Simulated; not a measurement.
# GaPNH (singlet): from Hartree-Fock to the top rungs, cc-pVTZ

Aim: climb from Hartree-Fock through coupled cluster for GaPNH (singlet) at one geometry and basis, and see what each rung misses.

Computed with an electronic-structure code, Gaussian basis. Level: cc-pVTZ, core rule «outside noble gas», up to 20 orbitals frozen.

To be run: UHF; CCSD(T) on RHF; CCSD(T) on UHF; BCCD(T) on RHF; CCSDT(Q) on RHF.

## (1) The geometry

The geometry is a PBE0/def2-TZVP stationary point (not a proven minimum). No spin-orbit coupling is included. The filled d shell of Ga may be among the frozen orbitals whatever the setting's name suggests; the logs give the count.

4 atoms, charge 0, spin multiplicity 1.

Atoms are counted from 1 here; the program's logs count them from 0.

Bond lengths: N1–Ga2 1.759 Å, Ga2–P3 2.173 Å, P3–H4 1.428 Å. Angles: N1–Ga2–P3 178.5°, Ga2–P3–H4 88.7°.

In the tables R marks a restricted determinant and U an unrestricted one; energies count from the table's Hartree-Fock row.

## (2) UHF

File in.yaml:

```yaml
crystal:
  periodic: [false, false, false]
  atoms:
    - {symbol: N, position_ang: [0.000000, 0.026072, 2.146840]}
    - {symbol: Ga, position_ang: [0.000000, 0.007473, 0.387461]}
    - {symbol: P, position_ang: [0.000000, -0.072718, -1.784262]}
    - {symbol: H, position_ang: [0.000000, 1.355358, -1.805429]}
basis:
  gaussian: {orbitals: cc-pVTZ}
magnetization: {spin_polarized: true, initial_magnetization: 0}
hamiltonian: {xc: hf}
output: {orbitals: {seedname: orbitals}}
```

Started as:

```sh
> dft run in.yaml --threads 1 --pin off --events-out ev --progress --plain --max-ram 4096MiB --backend cpu
```

Output:

```text
Functional definition: HF
  name "HF"
  cite "Fock, Z. Phys. 61, 126 (1930) doi:10.1007/BF01340294"
  parent pbe
  exchange = exact_x
  correlation = 0
1102 factors; their error is unknown
mean field evaluation 1: about -63080.5047 eV, gradient 5.0e1 eV
mean field evaluation 2: about -62961.8834 eV, gradient 1.1e2 eV
mean field evaluation 4: about -63097.1797 eV, gradient 9.2e0 eV
mean field evaluation 8: about -63099.3309 eV, gradient 1.8e0 eV
mean field evaluation 16: about -63100.5748 eV, gradient 6.8e-2 eV
mean field evaluation 32: about -63102.1905 eV, gradient 1.7e0 eV
mean field evaluation 64: about -63102.2395 eV, gradient 5.4e-2 eV
mean field evaluation 96: about -63101.0433 eV, gradient 5.2e-1 eV
mean field evaluation 128: about -63102.1041 eV, gradient 3.9e-1 eV
mean field evaluation 160: about -63098.8316 eV, gradient 1.5e1 eV
mean field evaluation 192: about -63100.5883 eV, gradient 6.6e0 eV
mean field evaluation 224: about -63099.6433 eV, gradient 6.2e0 eV
mean field evaluation 256: about -63098.6741 eV, gradient 2.5e1 eV
mean field evaluation 288: about -63098.7625 eV, gradient 7.7e0 eV
mean field evaluation 320: about -63094.9592 eV, gradient 4.6e0 eV
mean field evaluation 352: about -63102.1358 eV, gradient 5.3e-1 eV
mean field evaluation 384: about -63102.0952 eV, gradient 1.1e-1 eV
mean field evaluation 416: about -63099.7800 eV, gradient 7.1e0 eV
mean field evaluation 448: about -63098.1663 eV, gradient 1.1e1 eV
mean field evaluation 480: about -63099.5407 eV, gradient 1.7e0 eV
mean field evaluation 512: about -63097.9644 eV, gradient 5.6e0 eV
mean field evaluation 544: about -63101.4685 eV, gradient 2.5e0 eV
mean field evaluation 576: about -63099.3312 eV, gradient 1.8e0 eV
mean field evaluation 608: about -63102.0992 eV, gradient 8.2e-2 eV
mean field -63102.29214965 eV, -2318.9664642298 hartree, gradient 4.8e-6 eV, S^2 1.282535; 9 other end points of the search recorded, 0 dependent functions left out
reference -63102.29214965 eV, -2318.9664642298 hartree; 27, 27 occupied and 94, 94 virtual orbitals, 1102 factors
Total energy: -63102.29214965 eV, -2318.9664642298 hartree
```

Run time: 54 s. Hardware: 1 thread of AMD EPYC 7R13, shared host; peak memory 0.48 GiB.

From the report: ⟨S²⟩ of the determinant 1.283 (pure singlet: 0.00). The determinant is far from a pure spin state, so its energy mixes those of several spin states (harmless only where they are near-degenerate, as at dissociation).

The unrestricted solution breaks the spin symmetry, so the restricted determinant is unstable here.

## (3) CCSD(T) on RHF

Changes to in.yaml since step 2:

```diff
@@ -9,4 +9,3 @@
   gaussian: {orbitals: cc-pVTZ}
-magnetization: {spin_polarized: true, initial_magnetization: 0}
-hamiltonian: {xc: hf}
-output: {orbitals: {seedname: orbitals}}
+magnetization: {spin_polarized: false}
+correlation: {method: ccsd_t, electrons: outside_noble_gas}
```

Same command.

Output:

```text
Functional definition: HF
  name "HF"
  cite "Fock, Z. Phys. 61, 126 (1930) doi:10.1007/BF01340294"
  parent pbe
  exchange = exact_x
  correlation = 0
738 factors; integrals over basis functions are off by at most 1.2e-3 eV
mean field evaluation 1: about -63081.5860 eV, gradient 7.1e1 eV
mean field evaluation 2: about -63081.6455 eV, gradient 7.1e1 eV
mean field evaluation 4: about -63094.9694 eV, gradient 2.4e1 eV
mean field evaluation 8: about -63100.0190 eV, gradient 9.0e0 eV
mean field evaluation 16: about -63100.5756 eV, gradient 1.6e-1 eV
mean field evaluation 32: about -63100.5625 eV, gradient 1.0e0 eV
mean field evaluation 64: about -63085.7341 eV, gradient 8.1e-2 eV
mean field evaluation 96: about -63087.0104 eV, gradient 8.3e0 eV
mean field evaluation 128: about -63100.5738 eV, gradient 8.9e-2 eV
mean field evaluation 160: about -63100.5426 eV, gradient 4.3e-1 eV
mean field evaluation 192: about -63080.8395 eV, gradient 5.7e1 eV
mean field evaluation 224: about -63100.5508 eV, gradient 1.4e0 eV
mean field evaluation 256: about -63096.1280 eV, gradient 1.6e1 eV
mean field evaluation 288: about -63089.6100 eV, gradient 2.8e0 eV
mean field evaluation 320: about -63082.9804 eV, gradient 3.5e1 eV
mean field evaluation 352: about -63079.5728 eV, gradient 2.6e1 eV
mean field evaluation 384: about -63100.1035 eV, gradient 7.2e-2 eV
mean field evaluation 416: about -63092.0509 eV, gradient 2.2e0 eV
mean field evaluation 448: about -63091.4177 eV, gradient 9.0e-1 eV
mean field evaluation 480: about -63085.6049 eV, gradient 9.7e0 eV
mean field evaluation 512: about -63087.3126 eV, gradient 4.0e0 eV
mean field evaluation 544: about -63086.5864 eV, gradient 1.1e1 eV
mean field evaluation 576: about -63079.8603 eV, gradient 3.1e1 eV
mean field evaluation 608: about -63089.6400 eV, gradient 3.7e-3 eV
mean field evaluation 640: about -63094.0488 eV, gradient 3.4e1 eV
mean field -63100.57574794 eV, -2318.9033876304 hartree, gradient 2.3e-6 eV, S^2 0.000000; 12 other end points of the search recorded, 0 dependent functions left out; unrestricted orbitals would lower it
mean field evaluation 672: about -63102.0279 eV, gradient 1.8e0 eV
mean field evaluation 704: about -63100.5757 eV, gradient 2.1e-2 eV
mean field evaluation 736: about -63102.1899 eV, gradient 1.7e0 eV
mean field evaluation 768: about -63102.1840 eV, gradient 1.6e0 eV
mean field evaluation 800: about -63102.2403 eV, gradient 3.8e-4 eV
mean field evaluation 832: about -63102.2927 eV, gradient 2.4e-1 eV
mean field evaluation 864: about -63099.4886 eV, gradient 5.7e0 eV
mean field evaluation 896: about -63102.1386 eV, gradient 2.4e0 eV
mean field evaluation 928: about -63101.5288 eV, gradient 5.2e0 eV
mean field evaluation 960: about -63100.5444 eV, gradient 1.4e0 eV
mean field evaluation 992: about -63097.3298 eV, gradient 1.9e1 eV
mean field evaluation 1024: about -63100.3720 eV, gradient 6.0e-1 eV
determinant -63100.57574794 eV, -2318.9033876304 hartree, with singles and doubles -63112.16414867 eV, -2319.3292535022 hartree
determinant -63100.10354664 eV, -2318.8860345527 hartree, with singles and doubles -63111.06731447 eV, -2319.2889455888 hartree
determinant -63085.75031805 eV, -2318.3585631309 hartree, with no singles and doubles
determinant -63100.57574794 eV, -2318.9033876304 hartree, with singles and doubles -63112.10380227 eV, -2319.3270358130 hartree
determinant -63100.10354664 eV, -2318.8860345527 hartree, with singles and doubles -63110.92623060 eV, -2319.2837608523 hartree
unrestricted determinant -63102.29301687 eV, -2318.9664960996 hartree, S^2 1.2826
20 core orbitals not correlated: weight in the atoms' cores, before any rotation towards them, 0.940 or more for the frozen orbitals, at most 0.054 for the correlated occupied ones
reference -63100.57574794 eV, -2318.9033876304 hartree; 7, 7 occupied and 94, 94 virtual orbitals, 738 factors
second order -10.03579234 eV of doubles, -0.00000000 eV of singles
cycle   1  -11.53272114 eV  change   -4.7e-3 eV  update   2.6e-2
cycle   2  -11.54744219 eV  change   -1.5e-2 eV  update   1.6e-2
cycle   3  -11.56024420 eV  change   -1.3e-2 eV  update   1.6e-2
cycle   4  -11.58200818 eV  change   -2.2e-2 eV  update   1.1e-2
cycle   5  -11.60744967 eV  change   -2.5e-2 eV  update   6.8e-3
cycle   6  -11.60921663 eV  change   -1.8e-3 eV  update   2.8e-3
cycle   7  -11.61376477 eV  change   -4.5e-3 eV  update   2.1e-3
cycle   8  -11.61579027 eV  change   -2.0e-3 eV  update   6.2e-4
cycle   9  -11.61616683 eV  change   -3.8e-4 eV  update   3.6e-4
cycle  10  -11.61590798 eV  change    2.6e-4 eV  update   1.9e-4
cycle  11  -11.61599240 eV  change   -8.4e-5 eV  update   1.2e-4
cycle  12  -11.61600294 eV  change   -1.1e-5 eV  update   4.9e-5
cycle  13  -11.61602235 eV  change   -1.9e-5 eV  update   3.0e-5
cycle  14  -11.61600093 eV  change    2.1e-5 eV  update   1.9e-5
cycle  15  -11.61598850 eV  change    1.2e-5 eV  update   1.1e-5
cycle  16  -11.61598570 eV  change    2.8e-6 eV  update   5.1e-6
perturbative correction -1.44482149 eV, -0.0530962102 hartree
WARN: the results are in doubt because among natural orbitals full CI differs from the method by +0.232 eV
Total energy: -63113.63655513 eV, -2319.3833634416 hartree
In doubt: among natural orbitals full CI differs from the method by +0.232 eV
```

Wall time 83 s (1 thread of AMD EPYC 7R13, shared host); peak memory 0.46 GiB.

From the report: correlation -13.0608 eV; T1 0.133; largest double amplitude 0.29. The program marks this result as in doubt; its last lines say why.

## (4) CCSD(T) on UHF

Changes to in.yaml since step 3:

```diff
@@ -9,3 +9,3 @@
   gaussian: {orbitals: cc-pVTZ}
-magnetization: {spin_polarized: false}
+magnetization: {spin_polarized: true, initial_magnetization: 0}
 correlation: {method: ccsd_t, electrons: outside_noble_gas}
```

Started as:

```sh
> dft run in.yaml --threads 2 --pin off --events-out ev --progress --plain --max-ram 24576MiB --backend cuda --devices 0, --max-vram 18GiB
```

Output:

```text
Functional definition: HF
  name "HF"
  cite "Fock, Z. Phys. 61, 126 (1930) doi:10.1007/BF01340294"
  parent pbe
  exchange = exact_x
  correlation = 0
738 factors; integrals over basis functions are off by at most 1.2e-3 eV
mean field evaluation 1: about -63081.6789 eV, gradient 5.0e1 eV
mean field evaluation 2: about -63081.6834 eV, gradient 5.0e1 eV
mean field evaluation 4: about -63094.9950 eV, gradient 1.7e1 eV
mean field evaluation 8: about -63100.0306 eV, gradient 6.4e0 eV
mean field evaluation 16: about -63100.5757 eV, gradient 4.2e-2 eV
mean field evaluation 32: about -63100.8579 eV, gradient 1.8e0 eV
mean field evaluation 64: about -63102.1879 eV, gradient 6.1e-3 eV
mean field evaluation 96: about -63102.2403 eV, gradient 2.9e-6 eV
mean field evaluation 128: about -63100.5757 eV, gradient 3.7e-4 eV
mean field evaluation 160: about -63102.1003 eV, gradient 5.9e-5 eV
mean field evaluation 192: about -63102.1103 eV, gradient 4.6e-1 eV
mean field evaluation 224: about -63101.4836 eV, gradient 4.9e0 eV
mean field evaluation 256: about -63102.0774 eV, gradient 7.7e-1 eV
mean field evaluation 288: about -63099.5109 eV, gradient 9.4e0 eV
mean field evaluation 320: about -63102.2380 eV, gradient 1.8e-1 eV
mean field evaluation 352: about -63102.0263 eV, gradient 5.4e-2 eV
mean field evaluation 384: about -63102.0404 eV, gradient 2.8e-1 eV
mean field evaluation 416: about -63102.2364 eV, gradient 3.2e-1 eV
mean field evaluation 448: about -63100.1552 eV, gradient 1.2e1 eV
mean field evaluation 480: about -63102.2403 eV, gradient 2.5e-2 eV
mean field evaluation 512: about -63102.2399 eV, gradient 5.1e-2 eV
mean field evaluation 544: about -63102.0985 eV, gradient 1.3e-1 eV
mean field evaluation 576: about -63102.2930 eV, gradient 8.0e-3 eV
mean field evaluation 608: about -63097.6147 eV, gradient 5.5e0 eV
mean field evaluation 640: about -63102.1003 eV, gradient 2.5e-3 eV
mean field evaluation 672: about -63089.4401 eV, gradient 7.0e0 eV
mean field evaluation 704: about -63098.2900 eV, gradient 1.4e1 eV
mean field evaluation 736: about -63099.9675 eV, gradient 6.1e-1 eV
mean field evaluation 768: about -63100.1044 eV, gradient 1.7e-1 eV
mean field evaluation 800: about -63100.8883 eV, gradient 1.8e-1 eV
mean field evaluation 832: about -63100.8509 eV, gradient 1.3e0 eV
mean field evaluation 864: about -63099.4734 eV, gradient 3.7e-2 eV
mean field evaluation 896: about -63098.5693 eV, gradient 9.6e0 eV
mean field evaluation 928: about -63095.6931 eV, gradient 1.0e1 eV
mean field evaluation 960: about -63098.2118 eV, gradient 1.3e-3 eV
mean field evaluation 992: about -63102.1084 eV, gradient 8.9e-1 eV
mean field evaluation 1024: about -63102.1440 eV, gradient 5.2e-1 eV
mean field evaluation 1056: about -63101.0105 eV, gradient 1.6e-2 eV
mean field evaluation 1088: about -63099.0326 eV, gradient 3.6e0 eV
mean field evaluation 1120: about -63099.9833 eV, gradient 1.1e-1 eV
mean field evaluation 1152: about -63099.5243 eV, gradient 1.6e0 eV
mean field evaluation 1184: about -63099.9271 eV, gradient 3.0e-1 eV
mean field evaluation 1216: about -63099.0174 eV, gradient 1.4e1 eV
mean field evaluation 1248: about -63095.5740 eV, gradient 6.1e0 eV
mean field evaluation 1280: about -63098.3969 eV, gradient 5.3e0 eV
mean field evaluation 1312: about -63102.0642 eV, gradient 2.4e-1 eV
mean field evaluation 1344: about -63102.1484 eV, gradient 5.0e-1 eV
mean field evaluation 1376: about -63102.2403 eV, gradient 2.9e-3 eV
mean field evaluation 1408: about -63099.7060 eV, gradient 6.6e0 eV
mean field evaluation 1440: about -63100.8250 eV, gradient 1.6e0 eV
mean field evaluation 1472: about -63102.2930 eV, gradient 5.6e-3 eV
mean field evaluation 1504: about -63101.7627 eV, gradient 3.5e0 eV
mean field evaluation 1536: about -63099.9278 eV, gradient 2.7e-1 eV
mean field evaluation 1568: about -63099.9852 eV, gradient 2.4e-1 eV
mean field evaluation 1600: about -63099.9878 eV, gradient 7.0e-4 eV
mean field evaluation 1632: about -63100.9686 eV, gradient 5.5e-1 eV
mean field evaluation 1664: about -63101.8468 eV, gradient 2.3e0 eV
mean field evaluation 1696: about -63099.6296 eV, gradient 6.7e0 eV
mean field evaluation 1728: about -63100.2885 eV, gradient 2.4e-4 eV
mean field -63102.29301687 eV, -2318.9664960997 hartree, gradient 2.6e-6 eV, S^2 1.282532; 29 other end points of the search recorded, 0 dependent functions left out
determinant -63102.29301687 eV, -2318.9664960997 hartree, with singles and doubles -63112.80566744 eV, -2319.3528288823 hartree
determinant -63102.24032203 eV, -2318.9645596000 hartree, with singles and doubles -63112.84315367 eV, -2319.3542064759 hartree
determinant -63102.10026123 eV, -2318.9594124603 hartree, with singles and doubles -63112.81232167 eV, -2319.3530734208 hartree
determinant -63102.02626830 eV, -2318.9566932704 hartree, with singles and doubles -63112.93626195 eV, -2319.3576281419 hartree
determinant -63101.01241437 eV, -2318.9194348257 hartree, with singles and doubles -63111.68168765 eV, -2319.3115233870 hartree
determinant -63101.01044232 eV, -2318.9193623540 hartree, with singles and doubles -63111.42808976 eV, -2319.3022038362 hartree
determinant -63100.85922690 eV, -2318.9138052902 hartree, with singles and doubles -63111.39850307 eV, -2319.3011165454 hartree
determinant -63100.57574794 eV, -2318.9033876304 hartree, with singles and doubles -63112.20097294 eV, -2319.3306067693 hartree
determinant -63100.43091704 eV, -2318.8980651929 hartree, with singles and doubles -63111.57147684 eV, -2319.3074732143 hartree
determinant -63100.28850935 eV, -2318.8928318070 hartree, with singles and doubles -63111.34530716 eV, -2319.2991616318 hartree
determinant -63100.10354658 eV, -2318.8860345503 hartree, with singles and doubles -63111.06412273 eV, -2319.2888282948 hartree
determinant -63100.09829239 eV, -2318.8858414626 hartree, with singles and doubles -63111.50713577 eV, -2319.3051087237 hartree
determinant -63099.98777336 eV, -2318.8817799633 hartree, with singles and doubles -63109.49249199 eV, -2319.2310719303 hartree
determinant -63099.47354553 eV, -2318.8628824390 hartree, with singles and doubles -63109.29430719 eV, -2319.2237887733 hartree
determinant -63102.29301687 eV, -2318.9664960997 hartree, with singles and doubles -63112.82173696 eV, -2319.3534194261 hartree
determinant -63102.24032203 eV, -2318.9645596000 hartree, with singles and doubles -63112.81110832 eV, -2319.3530288308 hartree
determinant -63102.10026123 eV, -2318.9594124603 hartree, with singles and doubles -63112.79694866 eV, -2319.3525084731 hartree
determinant -63102.02626830 eV, -2318.9566932704 hartree, with singles and doubles -63112.84097776 eV, -2319.3541265127 hartree
20 core orbitals not correlated: weight in the atoms' cores, before any rotation towards them, 0.964 or more for the frozen orbitals, at most 0.035 for the correlated occupied ones
reference -63102.02626831 eV, -2318.9566932708 hartree; 7, 7 occupied and 94, 94 virtual orbitals, 738 factors
second order -9.94952994 eV of doubles, -0.00000000 eV of singles
cycle   1  -10.81471115 eV  change   -1.7e-6 eV  update   2.8e-5
cycle   2  -10.81470967 eV  change    1.5e-6 eV  update   9.5e-6
perturbative correction -0.66363958 eV, -0.0243883049 hartree
WARN: the results are in doubt because among natural orbitals full CI differs from the method by +0.166 eV
Total energy: -63113.50461756 eV, -2319.3785148254 hartree
In doubt: among natural orbitals full CI differs from the method by +0.166 eV
```

Wall time 41 s (1 × H100 (card shared with other runs) with 2 threads of AMD EPYC 7R13, shared host); peak host memory 0.86 GiB.

From the report: ⟨S²⟩ of the determinant 1.037 (pure singlet: 0.00); correlation -11.4783 eV; T1 0.042; largest double amplitude 0.09. The determinant is far from a pure spin state, so its energy mixes those of several spin states (harmless only where they are near-degenerate, as at dissociation). The program marks this result as in doubt; its last lines say why.

[end of part 1 of 2]
